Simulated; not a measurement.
**C3H7FOZn: trial inputs and their diagnosis**

3 inputs were typed for C3H7FOZn. Each is run as it stands; the log then has to tell whether the result can be used.

The runs use an electronic-structure code, Gaussian basis; the settings change from run to run.

## (1) The molecule

The structure was relaxed beforehand with PBE0-D4 in a triple-zeta def2 set.

SMILES `CC(C)[O][Zn][F]`, 13 atoms, charge 0, spin multiplicity 1.

Atoms are counted from 1 here; the program's logs count them from 0.

Bond lengths: C1–C2 1.517 Å, C1–H7 1.093 Å, C1–H8 1.098 Å, C1–H9 1.091 Å, C2–C3 1.517 Å, C2–O4 1.408 Å, C2–H10 1.099 Å, C3–H11 1.098 Å, C3–H12 1.093 Å, C3–H13 1.091 Å, O4–Zn5 1.764 Å, Zn5–F6 1.741 Å. Angles: C2–C1–H7 111.7°, C2–C1–H8 110.2°, C2–C1–H9 110.5°, H7–C1–H8 107.5°, H7–C1–H9 108.5°, H8–C1–H9 108.3°, C1–C2–C3 111.8°, C1–C2–O4 111.4°, C1–C2–H10 108.3°, C3–C2–O4 111.4°, C3–C2–H10 108.3°, O4–C2–H10 105.4°, C2–C3–H11 110.3°, C2–C3–H12 111.7°, C2–C3–H13 110.5°, H11–C3–H12 107.5°, H11–C3–H13 108.3°, H12–C3–H13 108.5° and more.

## (2) Input 1

in.yaml reads:

```yaml
crystal:
  periodic: [false, false, false]
  atoms:
    - {symbol: C, position_ang: [-1.462234, -0.492207, 2.737836]}
    - {symbol: C, position_ang: [1.257770, 0.343830, 0.994154]}
    - {symbol: C, position_ang: [2.091643, -2.019940, -1.209338]}
    - {symbol: O, position_ang: [0.915996, 3.098734, -0.380039]}
    - {symbol: Zn, position_ang: [-1.813341, 3.722569, -3.068306]}
    - {symbol: F, position_ang: [-4.402104, 4.633690, -5.741188]}
    - {symbol: H, position_ang: [-1.130285, -2.524086, 3.980335]}
    - {symbol: H, position_ang: [-3.332157, -0.849833, 1.249960]}
    - {symbol: H, position_ang: [-2.044635, 1.257217, 4.276017]}
    - {symbol: H, position_ang: [3.095627, 0.619955, 2.541870]}
    - {symbol: H, position_ang: [0.274386, -2.400937, -2.755434]}
    - {symbol: H, position_ang: [2.568920, -4.113514, -0.126882]}
    - {symbol: H, position_ang: [4.025293, -1.351819, -2.466430]}
basis:
  gaussian: {orbitals: x2c-TZVPPall, point_charges: [{charge: 0.50, position_ang: [4.529, 0.987, 0.200]}]}
hamiltonian: {xc: {name: BLYP}, dispersion: d4}
scf: {lower_state_search: light}
```

Run with:

```console
> dft run in.yaml --threads 4 --pin off --events-out ev --progress --plain --max-ram 11315MiB
```

Output:

```text
Functional definition: BLYP
  name "BLYP"
  cite "Becke, Phys. Rev. A 38, 3098 (1988) doi:10.1103/PhysRevA.38.3098"
  cite "Lee, Yang & Parr, Phys. Rev. B 37, 785 (1988) doi:10.1103/PhysRevB.37.785"
  parameter beta = 0.0042
  parameter a = 0.04918
  parameter b = 0.132
  parameter c = 0.2533
  parameter d = 0.349
  exchange = b88_x(beta = beta)
  correlation = lyp_c(a = a, b = b, c = c, d = d)
1749 factors; their error is unknown
mean field evaluation 1: about -56769.8744 eV, gradient 1.3e2 eV
mean field evaluation 2: about -55785.9034 eV, gradient 3.3e2 eV
mean field evaluation 4: about -56584.0412 eV, gradient 1.8e2 eV
mean field evaluation 8: about -56820.0298 eV, gradient 1.2e1 eV
mean field evaluation 16: about -56820.7253 eV, gradient 3.9e-1 eV
mean field evaluation 32: about -56820.7152 eV, gradient 8.0e-3 eV
mean field evaluation 64: about -56789.9001 eV, gradient 1.0e2 eV
mean field evaluation 96: about -56820.7135 eV, gradient 6.6e-1 eV
mean field evaluation 128: about -56813.0071 eV, gradient 6.0e1 eV
mean field evaluation 160: about -56819.8683 eV, gradient 8.7e0 eV
mean field evaluation 192: about -56820.7034 eV, gradient 1.5e-1 eV
mean field evaluation 224: about -56820.7026 eV, gradient 8.8e-4 eV
mean field evaluation 256: about -56820.7036 eV, gradient 6.9e-2 eV
mean field evaluation 288: about -56820.7037 eV, gradient 1.1e-2 eV
mean field -56820.71516656 eV, -2088.1227679071 hartree, gradient 6.2e-6 eV, S^2 0.000000; 10 other end points of the search recorded, 0 dependent functions left out
reference -56820.71584287 eV, -2088.1227927611 hartree; 36, 36 occupied and 281, 281 virtual orbitals, 1749 factors
Total energy: -56820.98436979 eV, -2088.1326609434 hartree
Relativity: scalar
```

It took 84 s on 4 threads of Arm Neoverse V2, shared host.

What is wrong: It ended without an error, which proves nothing about the input. The geometry is stretched to more than twice its size. The shortest distance is 2.40 Å (C3–H13), against 1.09 Å in the relaxed molecule. Its energy is no property of the relaxed molecule. Fix: use the relaxed coordinates, and remove the point charge.

## (3) Input 2

in.yaml reads:

```yaml
crystal:
  periodic: [false, false, false]
  atoms:
    - {symbol: C, position_ang: [-0.664652, -0.223730, 1.244471]}
    - {symbol: C, position_ang: [0.571713, 0.156286, 0.451888]}
    - {symbol: C, position_ang: [0.950747, -0.918154, -0.549699]}
    - {symbol: O, position_ang: [0.416362, 1.408516, -0.172745]}
    - {symbol: Zn, position_ang: [-0.824246, 1.692077, -1.394684]}
    - {symbol: F, position_ang: [-2.000957, 2.106223, -2.609631]}
    - {symbol: H, position_ang: [-0.513766, -1.147312, 1.809243]}
    - {symbol: H, position_ang: [-1.514617, -0.386288, 0.568164]}
    - {symbol: H, position_ang: [-0.929380, 0.571462, 1.943644]}
    - {symbol: H, position_ang: [1.407103, 0.281798, 1.155396]}
    - {symbol: H, position_ang: [0.124721, -1.091335, -1.252470]}
    - {symbol: H, position_ang: [1.167691, -1.869779, -0.057674]}
    - {symbol: H, position_ang: [1.829679, -0.614463, -1.121104]}
basis:
  gaussian: {orbitals: cc-pVTZ-rifit}
hamiltonian: {xc: {name: wB97}}
scf: {lower_state_search: light}
```

Same command.

Output, shortened:

```text
Functional definition: wB97
  name "wB97"
  cite "Chai & Head-Gordon, J. Chem. Phys. 128, 084106 (2008) doi:10.1063/1.2834918"
  cite "Becke, J. Chem. Phys. 107, 8554 (1997) doi:10.1063/1.475007"
[...]
  # The coefficients of nought are those of the uniform gas.
[...]
      + integral(e_c_pw_opposite_spin*poly(b97_u_opposite, 1, cos1, cos2, cos3, cos4))
2216 factors; their error is unknown
467 factors; integrals over basis functions are off by at most 1.1e-4 eV
[...]
mean field -56154.13198304 eV, -2063.6262877391 hartree, gradient 3.6e-5 eV, S^2 0.000000; 0 other end points of the search recorded, 0 dependent functions left out
reference -56154.13197643 eV, -2063.6262874960 hartree; 36, 36 occupied and 823, 823 virtual orbitals, 2216 factors
Total energy: -56154.13197643 eV, -2063.6262874960 hartree
```

It took 33 s on 4 threads of Arm Neoverse V2, shared host; peak memory 4 GiB.

**Diagnosis.** It ended without an error, which proves nothing about the input. The set cc-pVTZ-rifit is made for fitting, not for orbitals. Its energy is that of an unsuitable basis. Cure: name an orbital basis such as cc-pVTZ, and keep the fitting set for the fitting key.

## (4) Input 3

in.yaml reads:

```yaml
crystal:
  periodic: [false, false, false]
  atoms:
    - {symbol: C, position_ang: [-0.540756, -0.186453, 1.173331]}
    - {symbol: C, position_ang: [0.699061, 0.248603, 0.422549]}
    - {symbol: C, position_ang: [0.753850, -0.891257, -0.548374]}
    - {symbol: O, position_ang: [0.355069, 1.382643, -0.129971]}
    - {symbol: Zn, position_ang: [-0.814988, 1.718183, -1.374086]}
    - {symbol: F, position_ang: [-2.041344, 2.225499, -2.514600]}
    - {symbol: H, position_ang: [-0.628859, -1.189055, 1.781100]}
    - {symbol: H, position_ang: [-1.473824, -0.200252, 0.565895]}
    - {symbol: H, position_ang: [-0.941182, 0.549933, 2.054130]}
    - {symbol: H, position_ang: [1.359232, 0.276985, 1.161433]}
    - {symbol: H, position_ang: [0.203046, -0.963466, -1.210837]}
    - {symbol: H, position_ang: [1.278847, -1.755017, -0.009032]}
    - {symbol: H, position_ang: [1.766958, -0.664696, -1.143615]}
basis:
  gaussian: {orbitals: LANL2DZ}
hamiltonian: {xc: {name: r2SCANh}, dispersion: d4}
scf: {lower_state_search: full}
output: {forces: true}
```

Same command.

Output:

```text
Error: <dir> can't be read: No such file or directory (os error 2)
```

Wall time 0.05 s (4 threads of Arm Neoverse V2, shared host).

What is wrong: The run ended at the input check. Its message: «<dir> can't be read: No such file or directory (os error 2)» The basis set isn't in the library under that name. Fix: choose a basis that the program's library holds for every element. Its coordinates are also moved off the relaxed structure.

## (5) Summary

| input | level | ended | cause | time |
| --- | --- | --- | --- | --- |
| 1 | BLYP/x2c-TZVPPall | converged | the geometry is stretched to more than twice its size | 84 s |
| 2 | wB97/cc-pVTZ-rifit | converged | the set cc-pVTZ-rifit is made for fitting, not for orbitals | 33 s |
| 3 | r2SCANh/LANL2DZ | refused | the basis set isn't in the library under that name | 0.05 s |

In words: 2 converged, 1 refused. A refusal costs next to no computing time. The dangerous case is the input that converges on a wrong geometry, charge, spin, basis or grid: often only a look at the input shows it.
